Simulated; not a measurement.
This script for a formation energy from the elements of BeNi3 and its elements with the Python package of the program (0.2.0) holds a mistake.

`formation_beni3.py`:
```python
from collections import Counter
import warnings

import dft as az
import numpy as np
from tabulate import tabulate

PHASES = {
    "BeNi3": (
        [(3.418936, 0.0, 0.0), (0.0, 3.418936, 0.0), (0.0, 0.0, 3.418936)],
        [
            ("Be", (0.0, 0.0, 0.0)),
            ("Ni", (0.0, 0.5, 0.5)),
            ("Ni", (0.5, 0.0, 0.5)),
            ("Ni", (0.5, 0.5, 0.0)),
        ],
    ),
    "Be": (
        [(2.2853, 0.0, 0.0), (-1.14265, 1.979128, 0.0), (0.0, 0.0, 3.5842)],
        [
            ("Be", (1 / 3, 2 / 3, 0.25)),
            ("Be", (2 / 3, 1 / 3, 0.75)),
        ],
    ),
    "Ni": (
        [(0.0, 1.761935, 1.761935), (1.761935, 0.0, 1.761935), (1.761935, 1.761935, 0.0)],
        [
            ("Ni", (0.0, 0.0, 0.0)),
        ],
    ),
}
MOMENTS = {"Ni": 1.5}  # parallel starting moments in muB


def build(vectors, sites):
    crystal = az.Crystal(lattice=az.Lattice.of(vectors))
    for symbol, position in sites:
        crystal = crystal.atom(symbol, position)
    return crystal

POLARISED = {"BeNi3", "Ni"}


def ground_state(name, crystal):
    calc = (
        crystal.calculation()
        .scf(tolerance=1e-09)
        .functional("r2scan")
        .basis(550)
        .kpoints(spacing=0.16)
        .occupations("fermi_dirac", width=0.05)
        .stress()
    )
    if name in POLARISED:
        calc = calc.spin("collinear")
    if name in {"Be", "Ni"}:
        calc = calc.functional("lda")
    calc = calc.relax(force_tolerance=0.02, max_steps=30, cell=True)
    return calc.run()


def counts(outcome):
    return Counter(site.symbol for site in outcome.lattice.sites)

def formation_energy(outcome, mu):
    n = counts(outcome)
    return (outcome.report["energy_sigma0_ev"] - sum(k * mu[element] for element, k in n.items())) / sum(n.values())


def volume_per_atom(outcome):
    return abs(np.linalg.det(outcome.lattice.cell_ang)) / len(outcome.lattice.sites)


def main() -> None:
    warnings.simplefilter("ignore")

    phases = {name: build(*cell) for name, cell in PHASES.items()}
    for name in ["BeNi3", "Ni"]:
        phases[name] = phases[name].moments({e: m for e, m in MOMENTS.items() if e in phases[name].species()})

    done = {name: ground_state(name, crystal) for name, crystal in phases.items()}

    references = {"Be": "Be", "Ni": "Ni"}
    mu = {element: done[name].report["energy_sigma0_ev"] / len(done[name].lattice.sites) for element, name in references.items()}

    target = done["BeNi3"]
    heat = formation_energy(target, mu)
    rows = [(name, len(o.lattice.sites), volume_per_atom(o), formation_energy(o, mu)) for name, o in done.items()]
    print(tabulate(rows, headers=["phase", "atoms", "V (A^3/atom)", "E_form (eV/atom)"], floatfmt=".4f", tablefmt="rst"))


if __name__ == "__main__":
    main()
```

`python formation_beni3.py` gives:
```text
=======  =======  ==============  ==================
phase      atoms    V (A^3/atom)    E_form (eV/atom)
=======  =======  ==============  ==================
BeNi3          4          9.8167            -55.3557
Be             2          7.5531              0.0000
Ni             1         10.0367              0.0000
=======  =======  ==============  ==================
```

The script ran to its end, but the result can't be trusted. Why?

The fault: the reference phases are run under another functional than the compound. The correction:

```diff
--- before
+++ after
@@ -55,4 +55,2 @@
         calc = calc.spin("collinear")
-    if name in {"Be", "Ni"}:
-        calc = calc.functional("lda")
     calc = calc.relax(force_tolerance=0.02, max_steps=30, cell=True)
```

With that change:

Running `python formation_beni3.py` prints:
```text
=======  =======  ==============  ==================
phase      atoms    V (A^3/atom)    E_form (eV/atom)
=======  =======  ==============  ==================
BeNi3          4          9.8167             -0.1473
Be             2          7.9114              0.0000
Ni             1         10.5270              0.0000
=======  =======  ==============  ==================
```

Reading the output:
- The magnetic order follows from the starting moments and needn't be the lowest.
- The program warned that this SCF threshold is loose for forces or stresses.
- r2SCAN tends to overestimate the moments of itinerant magnets.
- The cells come from databases of deposited and of computed structures, and not all need be stable phases.
- The compound is the structure given, not necessarily its lowest; energies are at zero temperature, with no correction for gases. Magnetic phases start from parallel moments and may not end in their lowest magnetic state. A semilocal functional's error on such energies is often 0.05 to 0.1 eV an atom, and 0.1 to 0.3 eV against gases such as O2 or F2.
- The script silences warnings, which a real study should read.
- Hardware and time: 120 s on 1 thread of AMD EPYC 9R45 96-Core Processor (Zen 5) (shared host), peak memory 0.73 GiB.
